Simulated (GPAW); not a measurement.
**MoRu in GPAW: convergence with density grid spacing (A)**

Crystal: MoRu.

```
CELL_PARAMETERS angstrom
2.77741 0.00000 0.00000
-1.38871 2.40531 0.00000
0.00000 0.00000 4.46371
ATOMIC_POSITIONS crystal
Ru 0.33333 0.66667 0.50000
Mo 0.66667 0.33333 0.00000
```

The cell comes from a database or a generator and needn't be the stable form of this composition.

* Program: GPAW 26.7.0
* Task: convergence study
* Functional: r2SCAN
* Potentials or basis: GPAW PAW data sets (gpaw-data 1.2.1)
* Cutoff: 600 eV
* Basis: pw
* Grid spacing: 0.24 Å
* k mesh: 8 × 8 × 5
* Occupations: fermi-dirac, width 0.05 eV
* Spin: no spin polarisation

These are the settings of the first run; the series varies density grid spacing (A), with any setting tied to it.

Hardware: 1 thread of Arm Neoverse V2 (shared host).

```
density grid spacing (A)  energy less the tightest run, at zero smearing (meV/atom)  SCF cycles  CPU time (s)  peak memory (GiB)
                    0.24                                                       0.94          12            22               0.33
                     0.2                                                       0.75          12            31               0.33
                    0.17                                                       0.29          12            58               0.34
                    0.15                                                       0.19          12            57               0.35
                    0.13                                                       0.08          12           110               0.38
                    0.11                                                       0.03          12           170               0.42
                    0.09                                                       0.00          12           210               0.49
```

Against the tightest run, the energy stays within 1 meV/atom from 0.24 on. The tightest run that finished is the yardstick and may itself not be fully converged.
